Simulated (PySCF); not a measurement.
# Tl²⁺ at other levels of theory, part 2 of 3

PySCF 2.14.0; each run moves one setting of the base script, with the edits that it forces.

## Step 5: Tpssh (UKS)

Edit 3 changes functional: none (Hartree–Fock) → tpssh; SCF type: UHF → UKS; step after the SCF: mp2 → analyze.

input.py

```python
from pyscf import gto, dft

mol = gto.M(
    atom='Tl 0 0 0',
    basis='jorge-dzp',
    charge=2,
    spin=1,
    symmetry=True,
    verbose=4,
)
mf = dft.UKS(mol, xc='tpssh')
mf.kernel()
mf.analyze()
print('orbital energies (hartree):', [e[max(0, n-3):n+3].round(4) for e, n in zip(mf.mo_energy, mol.nelec)])
```

On the command line:

```console
python input.py
```

The log of the run:

```text
[lines on the frontier levels of each cycle are left out]
PySCF version 2.14.0

[INPUT] verbose = 4
[INPUT] num. atoms = 1
[INPUT] num. electrons = 79
[INPUT] charge = 2
[INPUT] spin (= nelec alpha-beta = 2S) = 1
[INPUT] symmetry True subgroup None
[INPUT] Mole.unit = angstrom
[INPUT] Symbol           X                Y                Z      unit          X                Y                Z       unit  Magmom
[INPUT]  1 Tl     0.000000000000   0.000000000000   0.000000000000 AA    0.000000000000   0.000000000000   0.000000000000 Bohr   0.0

nuclear repulsion = 0
point group symmetry = SO3
symmetry origin: [0. 0. 0.]
symmetry axis x: [1. 0. 0.]
symmetry axis y: [0. 1. 0.]
symmetry axis z: [0. 0. 1.]
num. orbitals of irrep s+0 = 8
num. orbitals of irrep p-1 = 7
num. orbitals of irrep p+0 = 7
num. orbitals of irrep p+1 = 7
num. orbitals of irrep d-2 = 4
num. orbitals of irrep d-1 = 4
num. orbitals of irrep d+0 = 4
num. orbitals of irrep d+1 = 4
num. orbitals of irrep d+2 = 4
num. orbitals of irrep f-3 = 2
num. orbitals of irrep f-2 = 2
num. orbitals of irrep f-1 = 2
num. orbitals of irrep f+0 = 2
num. orbitals of irrep f+1 = 2
num. orbitals of irrep f+2 = 2
num. orbitals of irrep f+3 = 2
number of shells = 21
number of NR pGTOs = 148
number of NR cGTOs = 63
basis = jorge-dzp
ecp = {}

******** <class 'pyscf.dft.uks_symm.SymAdaptedUKS'> ********
method = SymAdaptedUKS
initial guess = minao
damping factor = 0
level_shift factor = 0
DIIS = <class 'pyscf.scf.diis.CDIIS'>
diis_start_cycle = 1
diis_space = 8
diis_damp = 0
SCF conv_tol = 1e-09
SCF conv_tol_grad = None
SCF max_cycles = 50
direct_scf = True
direct_scf_tol = 1e-13
number electrons alpha = 40  beta = 39
XC library pyscf.dft.libxc version 7.0.0
    S. Lehtola, C. Steigemann, M. J.T. Oliveira, and M. A.L. Marques.,  SoftwareX 7, 1–5 (2018)
XC functionals = tpssh
    V. N. Staroverov, G. E. Scuseria, J. Tao, and J. P. Perdew.,  J. Chem. Phys. 119, 12129 (2003)
radial grids:
    Treutler-Ahlrichs [JCP 102, 346 (1995); DOI:10.1063/1.469408] (M4) radial grids

becke partition: Becke, JCP 88, 2547 (1988); DOI:10.1063/1.454033
pruning grids: <function nwchem_prune>
grids dens level: 3
symmetrized grids: True
atomic radii adjust function: <function treutler_atomic_radii_adjust>
small_rho_cutoff = 0
Freeze 0 electrons in irreps []
    79 free electrons in irreps s+0 p-1 p+0 p+1 d-2 d-1 d+0 d+1 d+2 f-3 f-2 f-1 f+0 f+1 f+2 f+3
Set gradient conv threshold to 3.16228e-05
tot grids = 22928
init E= -18108.7995263381

cycle= 1 E= -18913.6628360282  delta_E= -805  |g|= 11.6  |ddm|= 4.26
cycle= 2 E= -18913.8385242406  delta_E= -0.176  |g|= 0.871  |ddm|= 0.846
cycle= 3 E= -18913.8781305283  delta_E= -0.0396  |g|= 0.526  |ddm|= 0.761
cycle= 4 E= -18913.9013007529  delta_E= -0.0232  |g|= 0.0028  |ddm|= 0.279
cycle= 5 E= -18913.901301124  delta_E= -3.71e-07  |g|= 7.36e-05  |ddm|= 0.000787
cycle= 6 E= -18913.9013011254  delta_E= -1.36e-09  |g|= 1.16e-05  |ddm|= 0.000124
cycle= 7 E= -18913.9013011255  delta_E= -1.2e-10  |g|= 2.29e-06  |ddm|= 1.17e-05
Extra cycle  E= -18913.9013011254  delta_E= 7.64e-11  |g|= 1.61e-06  |ddm|= 4.23e-06
converged SCF energy = -18913.9013011254  <S^2> = 0.75029481  2S+1 = 2.0002948
**** SCF Summaries ****
Total Energy =                      -18913.901301125428290
Nuclear Repulsion Energy =               0.000000000000000
One-electron Energy =               -26166.041112139933830
Two-electron Energy =                 7252.139811014504630
Two-electron Coulomb Energy =         7613.102808347146492
DFT Exchange-Correlation Energy =     -360.962997332641976
TODO: total wave-function symmetry for SO3
alpha occupancy for each irrep:    s+0  p-1  p+0  p+1  d-2  d-1  d+0  d+1  d+2  f-3  f-2  f-1  f+0  f+1  f+2  f+3
                                    12    0    0    0    0    0    0    0    0    0    0    0    0    0    0    0
beta  occupancy for each irrep:    s+0  p-1  p+0  p+1  d-2  d-1  d+0  d+1  d+2  f-3  f-2  f-1  f+0  f+1  f+2  f+3
                                    11    0    0    0    0    0    0    0    0    0    0    0    0    0    0    0
**** MO energy ****
alpha MO #1 (s+0 #1), energy= -2827.48975096187 occ= 1
alpha MO #2 (s+0 #2), energy= -472.038556447783 occ= 1
alpha MO #3 (p-1 #1), energy= -453.767135365229 occ= 1
alpha MO #4 (p+0 #1), energy= -453.767135365229 occ= 1
alpha MO #5 (p+1 #1), energy= -453.767135365229 occ= 1
alpha MO #6 (s+0 #3), energy= -112.469110851161 occ= 1
alpha MO #7 (p-1 #2), energy= -103.221361568851 occ= 1
alpha MO #8 (p+0 #2), energy= -103.221361568851 occ= 1
alpha MO #9 (p+1 #2), energy= -103.221361568851 occ= 1
alpha MO #10 (d-2 #1), energy= -83.4359627504724 occ= 1
alpha MO #11 (d-1 #1), energy= -83.4359627504725 occ= 1
alpha MO #12 (d+0 #1), energy= -83.4359627504725 occ= 1
alpha MO #13 (d+1 #1), energy= -83.4359627504725 occ= 1
alpha MO #14 (d+2 #1), energy= -83.4359627504724 occ= 1
alpha MO #15 (s+0 #4), energy= -25.3940984482988 occ= 1
alpha MO #16 (p-1 #3), energy= -20.6708308052395 occ= 1
alpha MO #17 (p+0 #3), energy= -20.6708308052396 occ= 1
alpha MO #18 (p+1 #3), energy= -20.6708308052396 occ= 1
alpha MO #19 (d-2 #2), energy= -14.7280729974236 occ= 1
alpha MO #20 (d-1 #2), energy= -14.7280729974236 occ= 1
alpha MO #21 (d+0 #2), energy= -14.7280729974236 occ= 1
alpha MO #22 (d+1 #2), energy= -14.7280729974235 occ= 1
alpha MO #23 (d+2 #2), energy= -14.7280729974234 occ= 1
alpha MO #24 (f-3 #1), energy= -5.53218792285109 occ= 1
alpha MO #25 (f-2 #1), energy= -5.53218792285099 occ= 1
alpha MO #26 (f-1 #1), energy= -5.5321879228511 occ= 1
alpha MO #27 (f+0 #1), energy= -5.5321879228511 occ= 1
alpha MO #28 (f+1 #1), energy= -5.53218792285114 occ= 1
alpha MO #29 (f+2 #1), energy= -5.53218792285101 occ= 1
alpha MO #30 (f+3 #1), energy= -5.53218792285111 occ= 1
alpha MO #31 (s+0 #5), energy= -4.56321608912985 occ= 1
alpha MO #32 (p-1 #4), energy= -3.31628360186889 occ= 1
alpha MO #33 (p+0 #4), energy= -3.31628360186886 occ= 1
alpha MO #34 (p+1 #4), energy= -3.3162836018688 occ= 1
alpha MO #35 (d-2 #3), energy= -1.28591408928356 occ= 1
alpha MO #36 (d-1 #3), energy= -1.28591408928357 occ= 1
alpha MO #37 (d+0 #3), energy= -1.28591408928357 occ= 1
alpha MO #38 (d+1 #3), energy= -1.28591408928355 occ= 1
alpha MO #39 (d+2 #3), energy= -1.28591408928356 occ= 1
alpha MO #40 (s+0 #6), energy= -0.818299070644256 occ= 1
alpha MO #41 (p-1 #5), energy= -0.554174861554571 occ= 0
alpha MO #42 (p+0 #5), energy= -0.554174861554543 occ= 0
alpha MO #43 (p+1 #5), energy= -0.554174861554543 occ= 0
alpha MO #44 (s+0 #7), energy= -0.273219499677773 occ= 0
alpha MO #45 (p-1 #6), energy= -0.203302451362731 occ= 0
alpha MO #46 (p+0 #6), energy= -0.203302451362731 occ= 0
alpha MO #47 (p+1 #6), energy= -0.203302451362674 occ= 0
alpha MO #48 (d-2 #4), energy= 1.00554143576085 occ= 0
alpha MO #49 (d-1 #4), energy= 1.00554143576082 occ= 0
alpha MO #50 (d+0 #4), energy= 1.00554143576083 occ= 0
alpha MO #51 (d+1 #4), energy= 1.00554143576085 occ= 0
alpha MO #52 (d+2 #4), energy= 1.00554143576083 occ= 0
alpha MO #53 (f-3 #2), energy= 11.6168404620571 occ= 0
alpha MO #54 (f-2 #2), energy= 11.6168404620577 occ= 0
alpha MO #55 (f-1 #2), energy= 11.6168404620575 occ= 0
alpha MO #56 (f+0 #2), energy= 11.6168404620576 occ= 0
alpha MO #57 (f+1 #2), energy= 11.6168404620574 occ= 0
alpha MO #58 (f+2 #2), energy= 11.6168404620573 occ= 0
alpha MO #59 (f+3 #2), energy= 11.6168404620573 occ= 0
alpha MO #60 (p-1 #7), energy= 139.298464921056 occ= 0
alpha MO #61 (p+0 #7), energy= 139.298464921054 occ= 0
alpha MO #62 (p+1 #7), energy= 139.298464921055 occ= 0
alpha MO #63 (s+0 #8), energy= 4610.03234220796 occ= 0
beta  MO #1 (s+0 #1), energy= -2827.48891143879 occ= 1
beta  MO #2 (s+0 #2), energy= -472.038106868853 occ= 1
beta  MO #3 (p-1 #1), energy= -453.766740821406 occ= 1
beta  MO #4 (p+0 #1), energy= -453.766740821407 occ= 1
beta  MO #5 (p+1 #1), energy= -453.766740821406 occ= 1
beta  MO #6 (s+0 #3), energy= -112.468380602874 occ= 1
beta  MO #7 (p-1 #2), energy= -103.220853182664 occ= 1
beta  MO #8 (p+0 #2), energy= -103.220853182664 occ= 1
beta  MO #9 (p+1 #2), energy= -103.220853182664 occ= 1
beta  MO #10 (d-2 #1), energy= -83.4356332491967 occ= 1
beta  MO #11 (d-1 #1), energy= -83.4356332491967 occ= 1
beta  MO #12 (d+0 #1), energy= -83.4356332491967 occ= 1
beta  MO #13 (d+1 #1), energy= -83.4356332491967 occ= 1
beta  MO #14 (d+2 #1), energy= -83.4356332491967 occ= 1
beta  MO #15 (s+0 #4), energy= -25.3929417096469 occ= 1
beta  MO #16 (p-1 #3), energy= -20.6700310228323 occ= 1
beta  MO #17 (p+0 #3), energy= -20.6700310228324 occ= 1
beta  MO #18 (p+1 #3), energy= -20.6700310228323 occ= 1
beta  MO #19 (d-2 #2), energy= -14.7272698966818 occ= 1
beta  MO #20 (d-1 #2), energy= -14.7272698966818 occ= 1
beta  MO #21 (d+0 #2), energy= -14.7272698966818 occ= 1
beta  MO #22 (d+1 #2), energy= -14.7272698966816 occ= 1
beta  MO #23 (d+2 #2), energy= -14.7272698966817 occ= 1
beta  MO #24 (f-3 #1), energy= -5.53124009438346 occ= 1
beta  MO #25 (f-2 #1), energy= -5.53124009438337 occ= 1
beta  MO #26 (f-1 #1), energy= -5.53124009438347 occ= 1
beta  MO #27 (f+0 #1), energy= -5.53124009438348 occ= 1
beta  MO #28 (f+1 #1), energy= -5.53124009438351 occ= 1
beta  MO #29 (f+2 #1), energy= -5.53124009438338 occ= 1
beta  MO #30 (f+3 #1), energy= -5.53124009438349 occ= 1
beta  MO #31 (s+0 #5), energy= -4.56005902249029 occ= 1
beta  MO #32 (p-1 #4), energy= -3.31309402188501 occ= 1
beta  MO #33 (p+0 #4), energy= -3.31309402188501 occ= 1
beta  MO #34 (p+1 #4), energy= -3.31309402188501 occ= 1
beta  MO #35 (d-2 #3), energy= -1.27588095312043 occ= 1
beta  MO #36 (d-1 #3), energy= -1.27588095312044 occ= 1
beta  MO #37 (d+0 #3), energy= -1.27588095312043 occ= 1
beta  MO #38 (d+1 #3), energy= -1.27588095312041 occ= 1
beta  MO #39 (d+2 #3), energy= -1.27588095312042 occ= 1
beta  MO #40 (s+0 #6), energy= -0.745563277621777 occ= 0
beta  MO #41 (p-1 #5), energy= -0.509228860796128 occ= 0
beta  MO #42 (p+0 #5), energy= -0.509228860796156 occ= 0
beta  MO #43 (p+1 #5), energy= -0.509228860796156 occ= 0
beta  MO #44 (s+0 #7), energy= -0.230210646897316 occ= 0
beta  MO #45 (p-1 #6), energy= -0.170772074207946 occ= 0
beta  MO #46 (p+0 #6), energy= -0.170772074207946 occ= 0
beta  MO #47 (p+1 #6), energy= -0.170772074207974 occ= 0
beta  MO #48 (d-2 #4), energy= 1.03417599988209 occ= 0
beta  MO #49 (d-1 #4), energy= 1.03417599988207 occ= 0
beta  MO #50 (d+0 #4), energy= 1.03417599988208 occ= 0
beta  MO #51 (d+1 #4), energy= 1.03417599988212 occ= 0
beta  MO #52 (d+2 #4), energy= 1.03417599988209 occ= 0
beta  MO #53 (f-3 #2), energy= 11.6194426830239 occ= 0
beta  MO #54 (f-2 #2), energy= 11.6194426830245 occ= 0
beta  MO #55 (f-1 #2), energy= 11.6194426830243 occ= 0
beta  MO #56 (f+0 #2), energy= 11.6194426830244 occ= 0
beta  MO #57 (f+1 #2), energy= 11.6194426830242 occ= 0
beta  MO #58 (f+2 #2), energy= 11.6194426830242 occ= 0
beta  MO #59 (f+3 #2), energy= 11.6194426830242 occ= 0
beta  MO #60 (p-1 #7), energy= 139.298463381563 occ= 0
beta  MO #61 (p+0 #7), energy= 139.298463381562 occ= 0
beta  MO #62 (p+1 #7), energy= 139.298463381561 occ= 0
beta  MO #63 (s+0 #8), energy= 4610.03377943863 occ= 0
 ** Mulliken pop alpha/beta on meta-lowdin orthogonal AOs **
 ** Mulliken pop       alpha | beta **
pop of  0 Tl 1s        0.97864 | 0.97863
pop of  0 Tl 2s        0.97603 | 0.97599
pop of  0 Tl 3s        0.98716 | 0.98695
pop of  0 Tl 4s        0.99339 | 0.99242
pop of  0 Tl 5s        0.99631 | 0.99202
pop of  0 Tl 6s        0.99894 | 0.00576
pop of  0 Tl 7s        0.03675 | 0.03672
pop of  0 Tl 8s        0.03278 | 0.03151
pop of  0 Tl 2px       0.99758 | 0.99758
pop of  0 Tl 2py       0.99758 | 0.99758
pop of  0 Tl 2pz       0.99758 | 0.99758
pop of  0 Tl 3px       0.99699 | 0.99699
pop of  0 Tl 3py       0.99699 | 0.99699
pop of  0 Tl 3pz       0.99699 | 0.99699
pop of  0 Tl 4px       0.99911 | 0.99912
pop of  0 Tl 4py       0.99911 | 0.99912
pop of  0 Tl 4pz       0.99911 | 0.99912
pop of  0 Tl 5px       0.99718 | 0.99731
pop of  0 Tl 5py       0.99718 | 0.99731
pop of  0 Tl 5pz       0.99718 | 0.99731
pop of  0 Tl 6px       0.00042 | 0.00035
pop of  0 Tl 6py       0.00042 | 0.00035
pop of  0 Tl 6pz       0.00042 | 0.00035
pop of  0 Tl 7px       0.00474 | 0.00462
pop of  0 Tl 7py       0.00474 | 0.00462
pop of  0 Tl 7pz       0.00474 | 0.00462
pop of  0 Tl 8px       0.00397 | 0.00403
pop of  0 Tl 8py       0.00397 | 0.00403
pop of  0 Tl 8pz       0.00397 | 0.00403
pop of  0 Tl 3dxy      0.99999 | 0.99999
pop of  0 Tl 3dyz      0.99999 | 0.99999
pop of  0 Tl 3dz^2     0.99999 | 0.99999
pop of  0 Tl 3dxz      0.99999 | 0.99999
pop of  0 Tl 3dx2-y2    0.99999 | 0.99999
pop of  0 Tl 4dxy      0.99991 | 0.99992
pop of  0 Tl 4dyz      0.99991 | 0.99992
pop of  0 Tl 4dz^2     0.99991 | 0.99992
pop of  0 Tl 4dxz      0.99991 | 0.99992
pop of  0 Tl 4dx2-y2    0.99991 | 0.99992
pop of  0 Tl 5dxy      0.99970 | 0.99939
pop of  0 Tl 5dyz      0.99970 | 0.99939
pop of  0 Tl 5dz^2     0.99970 | 0.99939
pop of  0 Tl 5dxz      0.99970 | 0.99939
pop of  0 Tl 5dx2-y2    0.99970 | 0.99939
pop of  0 Tl 6dxy      0.00039 | 0.00070
pop of  0 Tl 6dyz      0.00039 | 0.00070
pop of  0 Tl 6dz^2     0.00039 | 0.00070
pop of  0 Tl 6dxz      0.00039 | 0.00070
pop of  0 Tl 6dx2-y2    0.00039 | 0.00070
pop of  0 Tl 4f-3      1.00000 | 1.00000
pop of  0 Tl 4f-2      1.00000 | 1.00000
pop of  0 Tl 4f-1      1.00000 | 1.00000
pop of  0 Tl 4f+0      1.00000 | 1.00000
pop of  0 Tl 4f+1      1.00000 | 1.00000
pop of  0 Tl 4f+2      1.00000 | 1.00000
pop of  0 Tl 4f+3      1.00000 | 1.00000
pop of  0 Tl 5f-3      0.00000 | 0.00000
pop of  0 Tl 5f-2      0.00000 | 0.00000
pop of  0 Tl 5f-1      0.00000 | 0.00000
pop of  0 Tl 5f+0      0.00000 | 0.00000
pop of  0 Tl 5f+1      0.00000 | 0.00000
pop of  0 Tl 5f+2      0.00000 | 0.00000
pop of  0 Tl 5f+3      0.00000 | 0.00000
In total            40.00000 | 39.00000
 ** Mulliken atomic charges   ( Nelec_alpha | Nelec_beta ) **
charge of  0Tl =      2.00000  (    40.00000     39.00000 )

WARN: System has nonzero charge 2; the dipole moment is origin-dependent.
Location of origin: [0. 0. 0.]

Dipole moment(X, Y, Z, Debye):  0.00000,  0.00000,  0.00000
orbital energies (hartree): [array([-1.2859, -1.2859, -0.8183, -0.5542, -0.5542, -0.5542]), array([-1.2759, -1.2759, -1.2759, -0.7456, -0.5092, -0.5092])]
```

Run time: 5 s. Hardware: 1 thread, shared host.

This run: E(SCF) = -18913.901301 Eh, 7 cycles, ⟨S²⟩ = 0.750.

## Step 6: MP2

Edit 4 changes frozen orbitals: none → 34.

input.py

```python
from pyscf import gto, scf, mp

mol = gto.M(
    atom='Tl 0 0 0',
    basis='jorge-dzp',
    charge=2,
    spin=1,
    symmetry=True,
    verbose=4,
)
mf = scf.UHF(mol)
mf.kernel()
mp.MP2(mf, frozen=34).kernel()
mf.dip_moment()
print('orbital energies (hartree):', [e[max(0, n-3):n+3].round(4) for e, n in zip(mf.mo_energy, mol.nelec)])
```

On the command line:

```console
python input.py
```

The log of the run:

```text
[lines on the frontier levels of each cycle are left out]
PySCF version 2.14.0

[INPUT] verbose = 4
[INPUT] num. atoms = 1
[INPUT] num. electrons = 79
[INPUT] charge = 2
[INPUT] spin (= nelec alpha-beta = 2S) = 1
[INPUT] symmetry True subgroup None
[INPUT] Mole.unit = angstrom
[INPUT] Symbol           X                Y                Z      unit          X                Y                Z       unit  Magmom
[INPUT]  1 Tl     0.000000000000   0.000000000000   0.000000000000 AA    0.000000000000   0.000000000000   0.000000000000 Bohr   0.0

nuclear repulsion = 0
point group symmetry = SO3
symmetry origin: [0. 0. 0.]
symmetry axis x: [1. 0. 0.]
symmetry axis y: [0. 1. 0.]
symmetry axis z: [0. 0. 1.]
num. orbitals of irrep s+0 = 8
num. orbitals of irrep p-1 = 7
num. orbitals of irrep p+0 = 7
num. orbitals of irrep p+1 = 7
num. orbitals of irrep d-2 = 4
num. orbitals of irrep d-1 = 4
num. orbitals of irrep d+0 = 4
num. orbitals of irrep d+1 = 4
num. orbitals of irrep d+2 = 4
num. orbitals of irrep f-3 = 2
num. orbitals of irrep f-2 = 2
num. orbitals of irrep f-1 = 2
num. orbitals of irrep f+0 = 2
num. orbitals of irrep f+1 = 2
num. orbitals of irrep f+2 = 2
num. orbitals of irrep f+3 = 2
number of shells = 21
number of NR pGTOs = 148
number of NR cGTOs = 63
basis = jorge-dzp
ecp = {}

******** <class 'pyscf.scf.uhf_symm.SymAdaptedUHF'> ********
method = SymAdaptedUHF
initial guess = minao
damping factor = 0
level_shift factor = 0
DIIS = <class 'pyscf.scf.diis.CDIIS'>
diis_start_cycle = 1
diis_space = 8
diis_damp = 0
SCF conv_tol = 1e-09
SCF conv_tol_grad = None
SCF max_cycles = 50
direct_scf = True
direct_scf_tol = 1e-13
number electrons alpha = 40  beta = 39
Freeze 0 electrons in irreps []
    79 free electrons in irreps s+0 p-1 p+0 p+1 d-2 d-1 d+0 d+1 d+2 f-3 f-2 f-1 f+0 f+1 f+2 f+3
Set gradient conv threshold to 3.16228e-05
init E= -18102.8375688061

cycle= 1 E= -18910.3203723327  delta_E= -807  |g|= 4.03  |ddm|= 4.25
cycle= 2 E= -18910.4435051382  delta_E= -0.123  |g|=  0.5  |ddm|= 0.614
cycle= 3 E= -18910.4563078016  delta_E= -0.0128  |g|= 0.175  |ddm|= 0.282
cycle= 4 E= -18910.4578549226  delta_E= -0.00155  |g|= 0.00221  |ddm|= 0.0481
cycle= 5 E= -18910.4578580428  delta_E= -3.12e-06  |g|= 0.000592  |ddm|= 0.0106
cycle= 6 E= -18910.457858373  delta_E= -3.3e-07  |g|= 0.000138  |ddm|= 0.00471
cycle= 7 E= -18910.4578583822  delta_E= -9.18e-09  |g|= 3.41e-06  |ddm|= 0.000746
cycle= 8 E= -18910.4578583821  delta_E= 2.91e-11  |g|= 4.41e-07  |ddm|= 2.13e-05
Extra cycle  E= -18910.4578583822  delta_E= -1.82e-11  |g|= 1.27e-07  |ddm|= 3.67e-06
converged SCF energy = -18910.4578583822  <S^2> = 0.75034282  2S+1 = 2.0003428

******** <class 'pyscf.mp.ump2.UMP2'> ********
nocc = (np.int64(6), np.int64(5)), nmo = (29, 29)
frozen orbitals 34
E(UMP2) = -18910.5004737877  E_corr = -0.0426154055497853
E(SCS-UMP2) = -18910.4976096796  E_corr = -0.0397512974227266
E_corr(same-spin) = -0.0131390645042489
E_corr(oppo-spin) = -0.0294763410455364

WARN: System has nonzero charge 2; the dipole moment is origin-dependent.
Location of origin: [0. 0. 0.]

Dipole moment(X, Y, Z, Debye):  0.00000,  0.00000,  0.00000
orbital energies (hartree): [array([-1.5414, -1.5414, -0.9014, -0.4427, -0.4427, -0.4427]), array([-1.5322, -1.5322, -1.5322, -0.5644, -0.3823, -0.3823])]
```

Run time: 1.9 s. Hardware: 1 thread, shared host.

Outcome: E(SCF) = -18910.457858 Eh (no change), 8 cycles, E(MP2) − E(SCF) = -0.04262 Eh, ⟨S²⟩ = 0.750.

## Step 7: SCF alone

Edit 5 changes step after the SCF: mp2 → none.

input.py

```python
from pyscf import gto, scf

mol = gto.M(
    atom='Tl 0 0 0',
    basis='jorge-dzp',
    charge=2,
    spin=1,
    symmetry=True,
    verbose=4,
)
mf = scf.UHF(mol)
mf.kernel()
mf.dip_moment()
print('orbital energies (hartree):', [e[max(0, n-3):n+3].round(4) for e, n in zip(mf.mo_energy, mol.nelec)])
```

On the command line:

```console
python input.py
```

The log of the run:

```text
[lines on the frontier levels of each cycle are left out]
PySCF version 2.14.0

[INPUT] verbose = 4
[INPUT] num. atoms = 1
[INPUT] num. electrons = 79
[INPUT] charge = 2
[INPUT] spin (= nelec alpha-beta = 2S) = 1
[INPUT] symmetry True subgroup None
[INPUT] Mole.unit = angstrom
[INPUT] Symbol           X                Y                Z      unit          X                Y                Z       unit  Magmom
[INPUT]  1 Tl     0.000000000000   0.000000000000   0.000000000000 AA    0.000000000000   0.000000000000   0.000000000000 Bohr   0.0

nuclear repulsion = 0
point group symmetry = SO3
symmetry origin: [0. 0. 0.]
symmetry axis x: [1. 0. 0.]
symmetry axis y: [0. 1. 0.]
symmetry axis z: [0. 0. 1.]
num. orbitals of irrep s+0 = 8
num. orbitals of irrep p-1 = 7
num. orbitals of irrep p+0 = 7
num. orbitals of irrep p+1 = 7
num. orbitals of irrep d-2 = 4
num. orbitals of irrep d-1 = 4
num. orbitals of irrep d+0 = 4
num. orbitals of irrep d+1 = 4
num. orbitals of irrep d+2 = 4
num. orbitals of irrep f-3 = 2
num. orbitals of irrep f-2 = 2
num. orbitals of irrep f-1 = 2
num. orbitals of irrep f+0 = 2
num. orbitals of irrep f+1 = 2
num. orbitals of irrep f+2 = 2
num. orbitals of irrep f+3 = 2
number of shells = 21
number of NR pGTOs = 148
number of NR cGTOs = 63
basis = jorge-dzp
ecp = {}

******** <class 'pyscf.scf.uhf_symm.SymAdaptedUHF'> ********
method = SymAdaptedUHF
initial guess = minao
damping factor = 0
level_shift factor = 0
DIIS = <class 'pyscf.scf.diis.CDIIS'>
diis_start_cycle = 1
diis_space = 8
diis_damp = 0
SCF conv_tol = 1e-09
SCF conv_tol_grad = None
SCF max_cycles = 50
direct_scf = True
direct_scf_tol = 1e-13
number electrons alpha = 40  beta = 39
Freeze 0 electrons in irreps []
    79 free electrons in irreps s+0 p-1 p+0 p+1 d-2 d-1 d+0 d+1 d+2 f-3 f-2 f-1 f+0 f+1 f+2 f+3
Set gradient conv threshold to 3.16228e-05
init E= -18102.8375688061

cycle= 1 E= -18910.3203723327  delta_E= -807  |g|= 4.03  |ddm|= 4.25
cycle= 2 E= -18910.4435051382  delta_E= -0.123  |g|=  0.5  |ddm|= 0.614
cycle= 3 E= -18910.4563078016  delta_E= -0.0128  |g|= 0.175  |ddm|= 0.282
cycle= 4 E= -18910.4578549226  delta_E= -0.00155  |g|= 0.00221  |ddm|= 0.0481
cycle= 5 E= -18910.4578580428  delta_E= -3.12e-06  |g|= 0.000592  |ddm|= 0.0106
cycle= 6 E= -18910.457858373  delta_E= -3.3e-07  |g|= 0.000138  |ddm|= 0.00471
cycle= 7 E= -18910.4578583822  delta_E= -9.18e-09  |g|= 3.41e-06  |ddm|= 0.000746
cycle= 8 E= -18910.4578583821  delta_E= 2.91e-11  |g|= 4.41e-07  |ddm|= 2.13e-05
Extra cycle  E= -18910.4578583822  delta_E= -1.82e-11  |g|= 1.27e-07  |ddm|= 3.67e-06
converged SCF energy = -18910.4578583822  <S^2> = 0.75034282  2S+1 = 2.0003428

WARN: System has nonzero charge 2; the dipole moment is origin-dependent.
Location of origin: [0. 0. 0.]

Dipole moment(X, Y, Z, Debye):  0.00000,  0.00000,  0.00000
orbital energies (hartree): [array([-1.5414, -1.5414, -0.9014, -0.4427, -0.4427, -0.4427]), array([-1.5322, -1.5322, -1.5322, -0.5644, -0.3823, -0.3823])]
```

It took 1.6 s on 1 thread, shared host.

Outcome: E(SCF) = -18910.457858 Eh (no change), 8 cycles, ⟨S²⟩ = 0.750.

(Continued in part 3 of 3.)
